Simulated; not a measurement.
# Si3Mo5: one candidate structure, part 2 of 2

Aim: relax Si3Mo5 from this start, structure listed in a database for this formula (P6_3/mcm, No. 193), and see where it ends.

DFT r2SCAN, scalar-relativistic, plane waves, PAW.

## Step 4: Relaxing cell and atoms

Input file input.yaml:

```yaml
crystal:
  lattice:
    - [7.2878488337, 0.0, 0.0]
    - [-3.6439244168, 6.3114622289, 0.0]
    - [0.0, 0.0, 5.0117585858]
  atoms:
    - { symbol: Si, position: [0.3924398074, 0.3924398074, 0.75] }
    - { symbol: Si, position: [0.6075601926, 0.0, 0.75] }
    - { symbol: Si, position: [0.0, 0.6075601926, 0.75] }
    - { symbol: Si, position: [0.6075601926, 0.6075601926, 0.25] }
    - { symbol: Si, position: [0.3924398074, 0.0, 0.25] }
    - { symbol: Si, position: [0.0, 0.3924398074, 0.25] }
    - { symbol: Mo, position: [0.6666666667, 0.3333333333, 0.0] }
    - { symbol: Mo, position: [0.3333333333, 0.6666666667, 0.0] }
    - { symbol: Mo, position: [0.3333333333, 0.6666666667, 0.5] }
    - { symbol: Mo, position: [0.6666666667, 0.3333333333, 0.5] }
    - { symbol: Mo, position: [0.7569706794, 0.7569706794, 0.75] }
    - { symbol: Mo, position: [0.2430293206, 0.0, 0.75] }
    - { symbol: Mo, position: [0.0, 0.2430293206, 0.75] }
    - { symbol: Mo, position: [0.2430293206, 0.2430293206, 0.25] }
    - { symbol: Mo, position: [0.7569706794, 0.0, 0.25] }
    - { symbol: Mo, position: [0.0, 0.7569706794, 0.25] }
basis:
  ecutwfc: 500
kpoints:
  mp_grid: { grid: [6, 6, 8] }
hamiltonian:
  xc: r2scan
scf:
  occupations: { method: gaussian, width: 0.1 }
output:
  forces: true
  stress: true
  eigenvalues: true
relax:
  adjacent_minimum: "off"
  f_tol: 0.01
  max_steps: 80
  cell: { stress_tol: 0.05 }
```

Started as:

```sh
$ dft run input.yaml --threads 1 --pin off --max-ram 3072MiB --backend cpu --events-out ev --progress --plain --runs-dir out
```

Output:

```text
Warning: RAYON_NUM_THREADS=1 ignored (pool sized by the plan → 1); use --threads N
Engine: dft, x86_64-unknown-linux-gnu
Pseudopotentials: kind: paw
Pseudopotential: Si, paw, valence charge 4, recommended cutoff 500 eV (meta_gga), Si.paw
Pseudopotential: Mo, paw, valence charge 14, recommended cutoff 500 eV (meta_gga), Mo.paw
Functional definition: r2SCAN
  parameter k0 = 0.174
  parameter k1 = 0.065
  parameter a1 = 4.9479
  exchange = r2scan_x(k0 = k0, k1 = k1, a1 = a1)
  correlation = r2scan_c
Crystal: 16 atoms, lattice volume = 230.526 Å³
Basis set: ecut = 500 eV, 5809 PW (Γ), exchange–correlation on 216×216×160 points (64 copies of the dense FFT grid, shifted against one another)
Bands: 99, of which v1, the nominal top of the filled ones, is band 82 counted from 1 (81 counted from 0)
Symmetry: 24 space group operations
Space group: P63/mcm (ITA 193), of the structure as read, at distance tolerance 6.1e-5 Å
k-points: 35 of 288
Non-local potential: Si, projectors of the file, l = 0: 2, l = 1: 2, l = 2: 2
Non-local potential: Mo, projectors of the file, l = 0: 3, l = 1: 2, l = 2: 2, l = 3: 1
PAW form: soft (Blöchl's): semilocal exchange-correlation on the pseudo side does not see the compensation charge
PAW frozen core: Si, regenerated for the run's functional (the file was generated under x = pbe(κ = 0.804, μ = 0.2195149727645171), c = pbe(β = 0.06672455060314922))
PAW frozen core: Mo, regenerated for the run's functional (the file was generated under x = pbe(κ = 0.804, μ = 0.2195149727645171), c = pbe(β = 0.06672455060314922))
PAW one-centre angular grid: Si, 302 points (default); XC on 160 Gauss nodes
PAW one-centre angular grid: Mo, 590 points (default); XC on 160 Gauss nodes
Initial density: superposition of atomic densities (neutral atoms: chi_scale 0, normalization atom), corrected by the library's trained network
Initial wavefunctions: pseudopotential atomic-orbital guess
Functional: x = r2scan, c = r2scan; τ floored in thin density (d = 2e-4 eV/Å³)
SCF iter   1: F=—  HF=-53515.098064 eV  |F-HF|=—  |Δ(HF+E_count)|=         —  Δρ=8.92e-3  dr2=1.49e-1  dr2_τ=2.35e-1  ethr=1.77e-3  ⟨swp⟩=6.2  Hψ=12536  notcnv=0
preconditioner: auto → Kerker (q_TF=auto, 2.578 Å⁻¹)  [metal: Δε(μ)=0.011 eV  Ē_g=5.583 eV  σ=0.100 eV  W_gap=0.06  n_scr=58 (ndim 8)  ℏωp=22.4 eV  f_vac=0.000  D(μ)=13.39/eV (n_scr^D=148)]
SCF iter   2: F=—  HF=-53515.181949 eV  |F-HF|=—  |Δ(HF+E_count)|=   8.39e-2  Δρ=5.14e-3  dr2=5.51e-2  dr2_τ=3.33e-3  ethr=9.09e-5  ⟨swp⟩=2.0  Hψ=5445  notcnv=0  defer=1
SCF iter   3: F=—  HF=-53515.176872 eV  |F-HF|=—  |Δ(HF+E_count)|=   5.08e-3  Δρ=2.24e-3  dr2=1.16e-2  dr2_τ=1.36e-3  ethr=3.36e-5  ⟨swp⟩=2.9  Hψ=6056  notcnv=0  defer=1
SCF iter   4: F=—  HF=-53515.176265 eV  |F-HF|=—  |Δ(HF+E_count)|=   6.06e-4  Δρ=7.14e-4  dr2=3.36e-3  dr2_τ=2.67e-4  ethr=7.08e-6  ⟨swp⟩=2.0  Hψ=4578  notcnv=0  defer=1
SCF iter   5: F=—  HF=-53515.176063 eV  |F-HF|=—  |Δ(HF+E_count)|=   2.02e-4  Δρ=1.58e-4  dr2=1.39e-4  dr2_τ=9.25e-7  ethr=2.05e-6  ⟨swp⟩=2.0  Hψ=3533  notcnv=0  defer=1
SCF iter   6: F=—  HF=-53515.176055 eV  |F-HF|=—  |Δ(HF+E_count)|=   8.81e-6  Δρ=3.62e-5  dr2=1.01e-5  dr2_τ=2.39e-7  ethr=8.48e-8  ⟨swp⟩=2.0  Hψ=4648  notcnv=0  defer=1
SCF iter   7: F=—  HF=-53515.176289 eV  |F-HF|=—  |Δ(HF+E_count)|=   2.34e-4  Δρ=1.01e-5  dr2=5.68e-7  dr2_τ=1.67e-8  ethr=6.14e-9  ⟨swp⟩=2.0  Hψ=3896  notcnv=0  defer=81
SCF iter   8: F=-53515.176289 eV  HF=-53515.176289 eV  |F-HF|=1.22e-9  |Δ(HF+E_count)|=   1.05e-7  Δρ=1.73e-6  dr2=9.56e-9  dr2_τ=8.89e-10  ethr=6.10e-11  ⟨swp⟩=10.3  Hψ=13692  notcnv=0
SCF 1 converged in 8 iterations: F = -53515.176289 eV  dr2 = 9.56e-9
relax step   1: F+E_penalty+E_count = -53515.17628875 eV  Δ(F+E_penalty+E_count) = +0.000e0 eV  max|allowed force component| = 1.185e-1 eV/Å  Δτ_max = 0.0000 Å  P = -0.009 GPa  Ω = 230.526 Å³  (8 SCF iters, dr2 threshold 1.00e-7 eV, accepted)
[... 14 lines left out ...]
relax step   2: F+E_penalty+E_count = -53515.19223254 eV  Δ(F+E_penalty+E_count) = -1.594e-2 eV  max|allowed force component| = 2.457e-2 eV/Å  Δτ_max = 0.0199 Å  P = +0.124 GPa  Ω = 230.247 Å³  energy of the carried Pulay correction = +9.946e-5 eV  (7 SCF iters, dr2 threshold 1.60e-6 eV, accepted)
[... 10 lines left out ...]
relax step   3: F+E_penalty+E_count = -53515.19254948 eV  Δ(F+E_penalty+E_count) = -3.169e-4 eV  max|allowed force component| = 4.999e-3 eV/Å  Δτ_max = 0.0032 Å  P = -0.072 GPa  Ω = 230.435 Å³  energy of the carried Pulay correction = +3.219e-5 eV  (6 SCF iters, dr2 threshold 1.18e-7 eV, accepted)
[... 9 lines left out ...]
relax step   4: F+E_penalty+E_count = -53515.19261445 eV  Δ(F+E_penalty+E_count) = -6.497e-5 eV  max|allowed force component| = 2.201e-3 eV/Å  Δτ_max = 0.0003 Å  P = +0.019 GPa  Ω = 230.345 Å³  energy of the carried Pulay correction = +6.448e-5 eV  (5 SCF iters, dr2 threshold 4.00e-8 eV, accepted)
[... 9 lines left out ...]
relax step   5: F+E_penalty+E_count = -53515.19256895 eV  Δ(F+E_penalty+E_count) = +4.550e-5 eV  max|allowed force component| = 2.221e-3 eV/Å  Δτ_max = 0.0000 Å  P = +0.019 GPa  Ω = 230.345 Å³  stress off target by 4.29e-2 GPa  SCF on the basis re-selected at this cell (its energy is not comparable with the rows above)  (5 SCF iters)
basis re-selected at this cell: Δ(F+E_penalty+E_count) = +4.550e-5 eV, ΔP = +0.000 GPa vs the last step (what re-selecting the basis moved, of the pressure what is left beyond the Pulay correction that the steps carried, after the strain that the cell walked since its last selection, with what the two solves' SCF thresholds leave and, on support functions, any second-order correction that the steps lacked; it is no measure of the basis error at this ecutwfc). This SCF's stress stands 4.29e-2 GPa from its target on what of the cell is left free (relax.cell.stress_tol is 5.00e-2 GPa) and its largest allowed force component is 2.22e-3 eV/Å (relax.f_tol is 1.00e-2 eV/Å): within both
SCF converged after 5 iterations
Free energy (F): -53515.192569 eV
Harris-Foulkes:  -53515.192569 eV  (|F-HF|=1.89e-10)
Internal energy: -53515.127972 eV  (E = F + TS)
E sigma→0 (E₀):  -53515.160270 eV
Entropy (-TS):   -0.064597 eV (-4.037 meV/atom)
Fermi energy:    18.231858 eV
--- Per-component energies (eV) ---
  E_band       = -787.234779
  E_kinetic    = 4676.056745
  E_local      = -9554.604203  (includes V_loc(G=0)·N_el)
  E_nonlocal   = 1571.144231
  E_hartree    = 3341.295546
  E_xc         = -2108.627343
  E_vxc        = -2884.403842  (∫ρ·V_xc dr)
  E_paw        = -35290.570699  (= ΣΔE_a)
  E_vpaw       = -1461.484399  (= ΣTr[D̂ρ^β])
  E_aug_tail   = 0.000030  (compensation charges beyond the density's cutoff)
  E_vtau       = 183.465509  (kinetic-family band-sum trace: ∫τ·v_τ [+ j·A + Jᵃ·Aᵃ] dr)
  E_ewald      = -16147.151645
  E_core_change = -2.670635  (= ΣΔE_core)
  E_smearing   = -0.064597  (= −TS)
  E_closure    = -0.000000  (closes the sum)
  Σ components = -53515.192569   (vs F -53515.192569, Δ=0.00e0)
--- Forces (eV/Å), atoms counted from 1 ---
  atom   1  Si     0.00111057     0.00192356     0.00000000
  atom   2  Si    -0.00222114     0.00000000    -0.00000000
  atom   3  Si     0.00111057    -0.00192356    -0.00000000
  atom   4  Si    -0.00111057    -0.00192356    -0.00000000
  atom   5  Si     0.00222114    -0.00000000     0.00000000
  atom   6  Si    -0.00111057     0.00192356     0.00000000
  atom   7  Mo    -0.00000000     0.00000000     0.00000000
  atom   8  Mo     0.00000000     0.00000000    -0.00000000
  atom   9  Mo    -0.00000000     0.00000000    -0.00000000
  atom  10  Mo    -0.00000000    -0.00000000     0.00000000
  atom  11  Mo    -0.00008454    -0.00014642    -0.00000000
  atom  12  Mo     0.00016907    -0.00000000     0.00000000
  atom  13  Mo    -0.00008454     0.00014642     0.00000000
  atom  14  Mo     0.00008454     0.00014642     0.00000000
  atom  15  Mo    -0.00016907     0.00000000     0.00000000
  atom  16  Mo     0.00008454    -0.00014642     0.00000000
  max |Σ_I F_I| component: 6.42e-18 eV/Å
--- Stress (GPa, compression-positive) ---
        0.007660      -0.000000       0.000000
       -0.000000       0.007660       0.000000
        0.000000       0.000000       0.042866
  P = ⅓ Tr σ = 0.0194 GPa (0.194 kbar)
--- Band table (eV; the first three rows and the last of 35) ---
  k-point 0: bands = ["-44.8709", "-44.8616", "-44.6972", "-44.6628", "-44.6628", "-44.6424", "-44.6316", "-44.6316", "-44.5604", "-44.5598", "-19.2735", "-19.2707", "-18.4086", "-18.4086", "-18.3192", "-18.3192", "-18.2589", "-18.1786", "-18.1536", "-18.1536", "-18.0892", "-18.0892", "-18.0813", "-18.0653", "-18.0570", "-18.0570", "-18.0463", "-18.0463", "-17.9375", "-17.9375", "-17.9084", "-17.8407", "-17.8407", "-17.8383", "-17.8383", "-17.8339", "-17.8339", "-17.8084", "-17.2510", "-17.2493", "6.2500", "8.4128", "8.4128", "9.5349", "9.5349", "10.0659", "11.4416", "11.9450", "12.2432", "12.2432", "12.5447", "12.5447", "13.0266", "13.4409", "13.4409", "14.0104", "14.0814", "14.0814", "14.5281", "14.5281", "14.6666", "14.7697", "14.9784", "14.9784", "15.1744", "15.1744", "15.2391", "15.2551", "15.3412", "15.3412", "15.7955", "16.3995", "16.3995", "16.4688", "17.0826", "17.0826", "17.4957", "17.7298", "17.8630", "17.8630", "17.9544", "18.7245", "18.7245", "19.0558", "19.0558", "19.2598", "19.2598", "19.3761", "19.3761", "20.4265", "20.4401", "20.4401", "20.4626", "20.4626", "20.5717", "20.6713", "20.6826", "20.6826", "20.6941"]
[... 3 lines left out ...]
--- Relaxed structure (4 steps of the walk, 4 accepted, 1 SCFs on fresh bases) ---
  F+E_penalty+E_count = -53515.19256895 eV   max|allowed force component| = 2.221e-3 eV/Å   (the final SCF, on the basis selected at the relaxed cell)
  cell:  # Å, volume = 230.3447 Å³
    - [7.268509492821848, -2.8791089905933196e-11, -6.295052742487293e-34]
    - [-3.6342547463859907, 6.294713868446462, 8.682847882135537e-37]
    - [-3.017199704630585e-34, -2.623651917070074e-34, 5.034506170321922]
  atoms:
    - { symbol: Si, position: [0.3941960424939745, 0.39419604249397455, 0.75] }
    - { symbol: Si, position: [0.6058039575060253, -6.630820911761212e-20, 0.75] }
    - { symbol: Si, position: [5.551115123125783e-17, 0.6058039575060256, 0.75] }
    - { symbol: Si, position: [0.6058039575060254, 0.6058039575060256, 0.24999999999999997] }
    - { symbol: Si, position: [0.3941960424939745, 1.262600752377539e-20, 0.24999999999999997] }
    - { symbol: Si, position: [1.558767258157606e-35, 0.39419604249397455, 0.24999999999999997] }
    - { symbol: Mo, position: [0.6666666666666667, 0.33333333333333337, -3.740423222896225e-35] }
    - { symbol: Mo, position: [0.3333333333333333, 0.6666666666666669, 7.419961880688793e-35] }
    - { symbol: Mo, position: [0.3333333333333333, 0.6666666666666669, 0.49999999999999994] }
    - { symbol: Mo, position: [0.6666666666666667, 0.33333333333333337, 0.49999999999999994] }
    - { symbol: Mo, position: [0.759310549115062, 0.7593105491150622, 0.75] }
    - { symbol: Mo, position: [0.24068945088493798, -3.0195094321028644e-20, 0.75] }
    - { symbol: Mo, position: [2.7755575615628914e-17, 0.24068945088493804, 0.75] }
    - { symbol: Mo, position: [0.24068945088493798, 0.240689450884938, 0.24999999999999997] }
    - { symbol: Mo, position: [0.7593105491150618, -2.3487106868911307e-20, 0.24999999999999997] }
    - { symbol: Mo, position: [1.6653345369377348e-16, 0.7593105491150622, 0.24999999999999997] }
```

It took 5.5 min on 1 thread of Intel Xeon Platinum 8488C (Sapphire Rapids), shared host; peak memory 1.4 GiB.

Relaxation path:

| step | energy from step 1 (eV/cell) | largest force component (eV/Å) | pressure (GPa) | volume (Å³) |
| --- | --- | --- | --- | --- |
| 1 | 0.0000 | 0.1185 | -0.01 | 230.53 |
| 2 | -0.0159 | 0.0246 | 0.12 | 230.25 |
| 3 | -0.0163 | 0.0050 | -0.07 | 230.44 |
| 4 | -0.0163 | 0.0022 | 0.02 | 230.34 |
| 5 | -0.0163 | 0.0022 | 0.02 | 230.34 |

Step 1 is the start. Step 5 repeats the geometry before it on a plane-wave basis chosen anew for that cell, so its energy need not be comparable with the rows above.

|  | before | after | change |
| --- | --- | --- | --- |
| a (Å) | 7.288 | 7.269 | -0.3 % |
| b (Å) | 7.288 | 7.269 | -0.3 % |
| c (Å) | 5.012 | 5.035 | +0.5 % |
| volume (Å³/atom) | 14.41 | 14.40 | -0.1 % |
| shortest distance (Å) | 2.500 | 2.501 | 0.0 % |
| space group (0.01 Å) | P6_3/mcm | P6_3/mcm | same |

The run keeps the 24 symmetry operations of the start, so it could not have lowered the symmetry.

## Step 5: Results

The summary covers parts 1 to 2. Changes of volume or cell count from the first structure of part 1.

Formation energies count from the elements, computed with the same settings in runs not shown here.

| quantity | value |
| --- | --- |
| cell | a = 7.269 Å, b = 7.269 Å, c = 5.035 Å, α = 90.00°, β = 90.00°, γ = 120.00° |
| space group | P6_3/mcm (No. 193) |
| volume | 14.40 Å³/atom |
| gap on the mesh | none (metal) |
| formation energy from the elements | -0.298 eV/atom |

**Reading.** The space group stayed P6_3/mcm, and from the first guess the volume went from 14.70 to 14.40 Å³/atom. With -0.30 eV/atom it lies under the elements, which doesn't yet make it stable against other compounds of them.
